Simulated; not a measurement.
# TiGeSb: one candidate structure

Where does TiGeSb go from the start given, structure reported for this formula (P4/nmm, No. 129)?

Program: an electronic-structure code. Level of theory: DFT PBE, scalar-relativistic, plane waves, PAW. These are calculated values, not measurements.

## 1. The structure to begin with

It takes space group P4/nmm (No. 129, tetragonal). Conventional cell: a = 3.702 Å, b = 3.702 Å, c = 8.214 Å, α = 90.00°, β = 90.00°, γ = 90.00°. Around Ti (site symmetry 4mm) lie 4 Ge at 2.76 Å and 5 Sb at 2.85 to 3.01 Å. Ge (site symmetry -4m2) is surrounded by 4 Ge at 2.62 Å and 4 Ti at 2.76 Å. Sb (site symmetry 4mm) is surrounded by 5 Ti at 2.85 to 3.01 Å and 4 Sb at 3.23 Å.

Coordinates:

```cif
data_structure
_symmetry_space_group_name_H-M 'P4/nmm:1'
_symmetry_Int_Tables_number 129
_cell_length_a 3.7022
_cell_length_b 3.7022
_cell_length_c 8.2137
_cell_angle_alpha 90.000
_cell_angle_beta 90.000
_cell_angle_gamma 90.000
_cell_volume 112.58
loop_
_atom_site_label
_atom_site_type_symbol
_atom_site_symmetry_multiplicity
_atom_site_Wyckoff_symbol
_atom_site_fract_x
_atom_site_fract_y
_atom_site_fract_z
_atom_site_occupancy
Ti1 Ti 2 c 0.50000 0.00000 0.24875 1
Ge1 Ge 2 a 0.00000 0.00000 0.00000 1
Sb1 Sb 2 c 0.50000 0.00000 0.61556 1
```

## 2. Probe: one point at the start

Input file input.yaml:

```yaml
crystal:
  lattice:
    - [3.7022, 0.0, 0.0]
    - [0.0, 3.7022, 0.0]
    - [0.0, 0.0, 8.2137]
  atoms:
    - { symbol: Ti, position: [0.5, 0.0, 0.24875] }
    - { symbol: Ti, position: [0.0, 0.5, 0.75125] }
    - { symbol: Ge, position: [0.0, 0.0, 0.0] }
    - { symbol: Ge, position: [0.5, 0.5, 0.0] }
    - { symbol: Sb, position: [0.5, 0.0, 0.61556] }
    - { symbol: Sb, position: [0.0, 0.5, 0.38444] }
basis:
  ecutwfc: 420
kpoints:
  mp_grid: { grid: [6, 6, 2] }
hamiltonian:
  xc: pbe
scf:
  occupations: { method: gaussian, width: 0.1 }
  lower_state_search: "off"
output:
  forces: true
  stress: true
  eigenvalues: true
```

Started as:

```sh
$ dft run input.yaml --threads 1 --pin off --max-ram 2560MiB --backend cpu --events-out ev --progress --plain --runs-dir out
```

What it wrote:

```text
[... 36 lines left out ...]
SCF 1 converged in 8 iterations: F = -26560.818938 eV  dr2 = 8.90e-9
SCF converged after 8 iterations
Free energy (F): -26560.818938 eV
Harris-Foulkes:  -26560.818938 eV  (|F-HF|=1.18e-9)
Internal energy: -26560.804365 eV  (E = F + TS)
E sigma→0 (E₀):  -26560.811651 eV
Entropy (-TS):   -0.014573 eV (-2.429 meV/atom)
Fermi energy:    13.438861 eV
--- Per-component energies (eV) ---
  E_band       = -691.279248
  E_kinetic    = 1188.844108
  E_local      = -8587.865970  (includes V_loc(G=0)·N_el)
  E_nonlocal   = 1581.375936
  E_hartree    = 3830.395558
  E_xc         = -627.361001
  E_vxc        = -571.933349  (∫ρ·V_xc dr)
  E_paw        = -15289.295397  (= ΣΔE_a)
  E_vpaw       = -1962.489863  (= ΣTr[D̂ρ^β])
  E_aug_tail   = 0.000815  (compensation charges beyond the density's cutoff)
  E_ewald      = -8656.898414
  E_smearing   = -0.014573  (= −TS)
  E_closure    = 0.000000  (closes the sum)
  Σ components = -26560.818938   (vs F -26560.818938, Δ=0.00e0)
--- Forces (eV/Å), atoms counted from 1 ---
  atom   1  Ti     0.00000000     0.00000000    -0.12402967
  atom   2  Ti    -0.00000000     0.00000000     0.12402967
  atom   3  Ge     0.00000000     0.00000000    -0.00000000
  atom   4  Ge    -0.00000000     0.00000000     0.00000000
  atom   5  Sb     0.00000000     0.00000000     0.03369356
  atom   6  Sb    -0.00000000     0.00000000    -0.03369356
  max |Σ_I F_I| component: 0.00e0 eV/Å
--- Stress (GPa, compression-positive) ---
        2.136446       0.000000      -0.000000
        0.000000       2.136446      -0.000000
       -0.000000      -0.000000       1.709223
  P = ⅓ Tr σ = 1.9940 GPa (19.940 kbar)
--- Band table (eV; the first three rows and the last of 20) ---
  k-point 0: bands = ["-43.3359", "-43.3358", "-19.6249", "-19.6249", "-19.6243", "-19.6243", "-19.6140", "-19.6109", "-15.2145", "-15.2127", "-15.2127", "-15.2127", "-15.2048", "-15.1736", "-15.1627", "-15.1533", "-15.1490", "-15.1490", "-11.0256", "-10.9184", "-10.7982", "-10.7765", "-10.7765", "-10.7030", "-10.6810", "-10.6810", "-10.6332", "-10.6013", "0.9268", "2.1791", "4.3884", "10.0114", "10.1543", "10.1967", "11.1171", "11.1171", "12.0823", "12.0823", "12.3616", "13.7205", "13.9441", "13.9441", "14.2141", "14.6358", "14.6783", "14.9417", "16.1988", "16.1988", "16.7196", "16.9711"]
  k-point 1: bands = ["-43.3359", "-43.3358", "-19.6247", "-19.6247", "-19.6244", "-19.6244", "-19.6143", "-19.6106", "-15.2145", "-15.2127", "-15.2127", "-15.2127", "-15.2047", "-15.1736", "-15.1628", "-15.1533", "-15.1490", "-15.1490", "-11.0256", "-10.9185", "-10.7982", "-10.7765", "-10.7765", "-10.7030", "-10.6810", "-10.6810", "-10.6332", "-10.6013", "1.3001", "1.5189", "5.0840", "8.2063", "10.1708", "11.1395", "11.1395", "11.9725", "11.9725", "12.2393", "12.2598", "13.6983", "14.2889", "14.4651", "14.4651", "14.4691", "14.6492", "14.6646", "15.2494", "15.2494", "16.6560", "17.6664"]
  k-point 2: bands = ["-43.3354", "-43.3353", "-19.6339", "-19.6334", "-19.6249", "-19.6243", "-19.6124", "-19.6098", "-15.2174", "-15.2161", "-15.2132", "-15.2081", "-15.1937", "-15.1759", "-15.1631", "-15.1519", "-15.1491", "-15.1486", "-10.9994", "-10.9017", "-10.7855", "-10.7710", "-10.7701", "-10.7149", "-10.6884", "-10.6874", "-10.6426", "-10.6321", "1.2338", "2.4453", "4.5826", "8.2644", "9.4440", "10.2344", "11.4039", "11.4634", "12.0241", "12.1248", "12.3197", "13.5864", "13.6612", "14.2482", "14.3286", "14.6908", "14.8656", "15.0826", "15.2779", "16.7530", "16.9460", "16.9818"]
  k-point 19: bands = ["-43.3321", "-43.3321", "-19.6582", "-19.6582", "-19.6564", "-19.6564", "-19.6063", "-19.6063", "-15.2276", "-15.2276", "-15.2024", "-15.2024", "-15.1713", "-15.1713", "-15.1447", "-15.1447", "-15.1410", "-15.1410", "-10.9005", "-10.9005", "-10.7912", "-10.7912", "-10.7901", "-10.7901", "-10.6718", "-10.6718", "-10.6345", "-10.6345", "4.9865", "4.9865", "5.7290", "5.7290", "8.0349", "8.0349", "8.5017", "8.5017", "11.6640", "11.6640", "11.7541", "11.7541", "11.8446", "11.8446", "15.1671", "15.1671", "15.3485", "15.3485", "16.3613", "16.3613", "16.3817", "16.3817"]
```

Run time: 9.7 s. Hardware: 1 thread of Arm Neoverse V1, shared host; peak memory 0.4 GiB.

From the probe: pressure 2.0 GPa, largest force 0.12 eV/Å, gap on this mesh none (metal). The gap decides the next run's mesh: 10×10×6 points.

[end of part 1 of 2]
